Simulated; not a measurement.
# (AgOH)2 ring (Ag2H2O2): single points with varied inputs

Aim: run (AgOH)2 ring (Ag2H2O2) under a spread of inputs, and see what each costs and gives.

Method: the settings change from run to run; program: unnamed code, Gaussian basis.

2 further runs of the same task are left out: 1 that didn't finish, 1 set aside as unsound or not needed.

## Step 1: The molecule

The structure was relaxed beforehand with PBE-D4/def2-SVP. Ag takes a core potential in def2 sets; no spin-orbit term is included.

6 atoms, charge 0, spin multiplicity 1.

Atoms are counted from 1 here; the program's logs count them from 0.

Bond lengths: Ag1–O2 2.242 Å, Ag1–O4 2.242 Å, O2–Ag3 2.242 Å, O2–H5 0.978 Å, Ag3–O4 2.242 Å, O4–H6 0.978 Å. Angles: O2–Ag1–O4 102.3°, Ag1–O2–Ag3 77.4°, Ag1–O2–H5 109.6°, Ag3–O2–H5 109.6°, O2–Ag3–O4 102.3°, Ag1–O4–Ag3 77.4°, Ag1–O4–H6 109.6°, Ag3–O4–H6 109.6°.

## Step 2: revPBE0/def2-TZVP

Options: unrestricted orbitals, atoms shaken by 0.03 Å, the search for lower states set to light.

in.yaml

```yaml
crystal:
  periodic: [false, false, false]
  atoms:
    - {symbol: Ag, position_ang: [1.353953, 0.225488, 0.503294]}
    - {symbol: O, position_ang: [-0.338226, 1.743530, 0.170506]}
    - {symbol: Ag, position_ang: [-1.435995, -0.244054, -0.109906]}
    - {symbol: O, position_ang: [0.169900, -1.721234, 0.481173]}
    - {symbol: H, position_ang: [-0.187451, 2.175377, -0.694075]}
    - {symbol: H, position_ang: [0.445154, -2.258552, -0.314446]}
basis:
  gaussian: {orbitals: def2-TZVP}
magnetization: {spin_polarized: true, initial_magnetization: 0}
hamiltonian: {xc: {name: revPBE0}}
scf: {lower_state_search: light}
output: {forces: true}
```

The run is started by

```bash
$ dft run in.yaml --threads 4 --pin off --events-out ev --progress --plain --max-ram 3916MiB
```

Log:

```text
Functional definition: revPBE0
  name "revPBE0"
  cite "Zhang & Yang, Phys. Rev. Lett. 80, 890 (1998) doi:10.1103/PhysRevLett.80.890"
  cite "Adamo & Barone, J. Chem. Phys. 110, 6158 (1999) doi:10.1063/1.478522"
  cite "Perdew, Burke & Ernzerhof, Phys. Rev. Lett. 77, 3865 (1996) doi:10.1103/PhysRevLett.77.3865"
  parameter a = 0.25
  parameter kappa = 1.245
  parameter beta = 0.06672455060314922
  exchange = (1 - a)*pbe_x(kappa = kappa, mu = beta*pi^2/3) + a*exact_x
  correlation = pbe_c(beta = beta)
1162 factors; their error is unknown
mean field evaluation 1: about -12115.0441 eV, gradient 6.0e1 eV
mean field evaluation 2: about -11997.3741 eV, gradient 1.6e2 eV
mean field evaluation 4: about -12126.8869 eV, gradient 1.2e1 eV
mean field evaluation 8: about -12127.3002 eV, gradient 1.5e-1 eV
mean field evaluation 16: about -12127.3667 eV, gradient 2.7e-3 eV
mean field -12127.36666540 eV, -445.6725047290 hartree, gradient 1.4e-5 eV, S^2 0.000000; 0 other end points of the search recorded, 0 dependent functions left out
the calculation of the forces begins
reference -12127.36671884 eV, -445.6725066928 hartree; 28, 28 occupied and 126, 126 virtual orbitals, 1162 factors
Total energy: -12127.36671884 eV, -445.6725066928 hartree
Atom 0 at     1.353953     0.225488     0.503294 Å, force    -0.349829     0.020402     0.024731 eV/Å
Atom 1 at    -0.338226     1.743530     0.170506 Å, force     0.289570    -0.064953    -0.815895 eV/Å
Atom 2 at    -1.435995    -0.244054    -0.109906 Å, force     0.220283     0.136642     0.113048 eV/Å
Atom 3 at     0.169900    -1.721234     0.481173 Å, force     0.516618    -0.652763    -1.516299 eV/Å
Atom 4 at    -0.187451     2.175377    -0.694075 Å, force    -0.184200    -0.320035     0.768196 eV/Å
Atom 5 at     0.445154    -2.258552    -0.314446 Å, force    -0.492442     0.880706     1.426220 eV/Å
Dipole moment:     0.144912    -0.050481    -0.507154 e Å
```

Wall time 3.5 s (4 threads of Arm Neoverse V1, shared host).

Largest force 1.747 eV/Å, dipole 2.55 D, ⟨S²⟩ 0.000.

## Step 3: PBE0/def2-mTZVPP

This run has charge -1, multiplicity 2, D4 dispersion.

in.yaml

```yaml
crystal:
  periodic: [false, false, false]
  atoms:
    - {symbol: Ag, position_ang: [1.304340, 0.242023, 0.499571]}
    - {symbol: O, position_ang: [-0.327705, 1.739214, 0.148240]}
    - {symbol: Ag, position_ang: [-1.398058, -0.216635, -0.089226]}
    - {symbol: O, position_ang: [0.184665, -1.700455, 0.478096]}
    - {symbol: H, position_ang: [-0.207505, 2.155806, -0.728160]}
    - {symbol: H, position_ang: [0.444274, -2.219963, -0.308532]}
basis:
  gaussian: {orbitals: def2-mTZVPP}
total_charge: -1
magnetization: {spin_polarized: true, initial_magnetization: 1}
hamiltonian: {xc: {name: PBE0}, dispersion: d4}
scf: {omitted_lower_state_checks: [starts]}
output: {forces: true}
```

Launched as before.

Log:

```text
Functional definition: PBE0
  name "PBE0"
  cite "Adamo & Barone, J. Chem. Phys. 110, 6158 (1999) doi:10.1063/1.478522"
  cite "Perdew, Burke & Ernzerhof, Phys. Rev. Lett. 77, 3865 (1996) doi:10.1103/PhysRevLett.77.3865"
  parent pbe
  parameter a = 0.25
  parameter kappa = 0.804
  parameter beta = 0.06672455060314922
  exchange = (1 - a)*pbe_x(kappa = kappa, mu = beta*pi^2/3) + a*exact_x
  correlation = pbe_c(beta = beta)
these checks for a lower state are left out or cut short: starts
1304 factors; integrals over basis functions are off by at most 5.5e-4 eV
mean field evaluation 1: about -12119.7309 eV, gradient 3.4e1 eV
mean field evaluation 2: about -12091.2291 eV, gradient 8.8e1 eV
mean field evaluation 4: about -12124.0692 eV, gradient 3.0e0 eV
mean field evaluation 8: about -12124.1328 eV, gradient 1.0e-1 eV
mean field evaluation 16: about -12124.1329 eV, gradient 2.7e-4 eV
mean field -12124.13294506 eV, -445.5536676986 hartree, gradient 1.7e-5 eV, S^2 0.760804; 0 other end points of the search recorded, 0 dependent functions left out
the calculation of the forces begins
reference -12124.13298364 eV, -445.5536691162 hartree; 29, 28 occupied and 95, 96 virtual orbitals, 1304 factors
Total energy: -12124.28779367 eV, -445.5593582799 hartree
Atom 0 at     1.304340     0.242023     0.499571 Å, force     0.450266     0.068335     0.005753 eV/Å
Atom 1 at    -0.327705     1.739214     0.148240 Å, force     0.018341     0.714398    -0.638463 eV/Å
Atom 2 at    -1.398058    -0.216635    -0.089226 Å, force    -0.410106    -0.079193    -0.181613 eV/Å
Atom 3 at     0.184665    -1.700455     0.478096 Å, force     0.240493    -0.784510    -0.494863 eV/Å
Atom 4 at    -0.207505     2.155806    -0.728160 Å, force    -0.085670    -0.387878     0.695731 eV/Å
Atom 5 at     0.444274    -2.219963    -0.308532 Å, force    -0.213323     0.468849     0.613455 eV/Å
Dipole moment:     0.071078    -0.019259    -0.311162 e Å
Checks for a lower state left out: starts
```

It took 4.1 s on 4 threads of Arm Neoverse V1, shared host.

Largest force 0.958 eV/Å, ⟨S²⟩ 0.761.

## Step 4: PBE/def2-SVPD

Options: charge -1, multiplicity 2, atoms shaken by 0.15 Å.

in.yaml

```yaml
crystal:
  periodic: [false, false, false]
  atoms:
    - {symbol: Ag, position_ang: [1.427105, 0.300298, 1.006057]}
    - {symbol: O, position_ang: [-0.302958, 1.504074, 0.127322]}
    - {symbol: Ag, position_ang: [-1.254494, -0.207463, 0.007050]}
    - {symbol: O, position_ang: [0.177605, -1.829778, 0.532141]}
    - {symbol: H, position_ang: [-0.192094, 2.185257, -0.868308]}
    - {symbol: H, position_ang: [0.460378, -2.542872, -0.312801]}
basis:
  gaussian: {orbitals: def2-SVPD}
total_charge: -1
magnetization: {spin_polarized: true, initial_magnetization: 1}
hamiltonian: {xc: {name: PBE}}
scf: {omitted_lower_state_checks: [starts]}
```

Launched as before.

Log:

```text
Functional definition: PBE
  name "PBE"
  cite "Perdew, Burke & Ernzerhof, Phys. Rev. Lett. 77, 3865 (1996) doi:10.1103/PhysRevLett.77.3865"
  parent pbe
  parameter kappa = 0.804
  parameter beta = 0.06672455060314922
  exchange = pbe_x(kappa = kappa, mu = beta*pi^2/3)
  correlation = pbe_c(beta = beta)
these checks for a lower state are left out or cut short: starts
1058 factors; their error is unknown
mean field evaluation 1: about -12111.9921 eV, gradient 3.8e1 eV
mean field evaluation 2: about -11959.3181 eV, gradient 1.5e2 eV
mean field evaluation 4: about -12114.0351 eV, gradient 3.0e1 eV
mean field evaluation 8: about -12117.7348 eV, gradient 9.2e-1 eV
mean field evaluation 16: about -12117.7100 eV, gradient 2.7e-3 eV
mean field -12117.71000862 eV, -445.3176291379 hartree, gradient 4.9e-5 eV, S^2 0.753467; 0 other end points of the search recorded, 0 dependent functions left out
reference -12117.71005427 eV, -445.3176308154 hartree; 29, 28 occupied and 101, 102 virtual orbitals, 1058 factors
Total energy: -12117.71005427 eV, -445.3176308154 hartree
Checks for a lower state left out: starts
```

Wall time 2.7 s (4 threads of Arm Neoverse V1, shared host).

⟨S²⟩ 0.753.

## Step 5: All runs side by side

```csv
level,charge,multiplicity,geometry,functions,energy (eV),time
revPBE0/def2-TZVP,0,1,shaken,154,-12127.367,3.5 s
PBE0/def2-mTZVPP,-1,2,relaxed,124,-12124.288,4.1 s
PBE/def2-SVPD,-1,2,shaken,130,-12117.710,2.7 s
```

## Step 6: Outcome

| quantity | value |
| --- | --- |
| runs | 3 |
| quickest | PBE/def2-SVPD, 2.7 s |
| slowest | PBE0/def2-mTZVPP, 4.1 s |

**Reading.** The runs differ in state or geometry as well as level, so their energies can't be set against each other. The times lie within a factor of two.
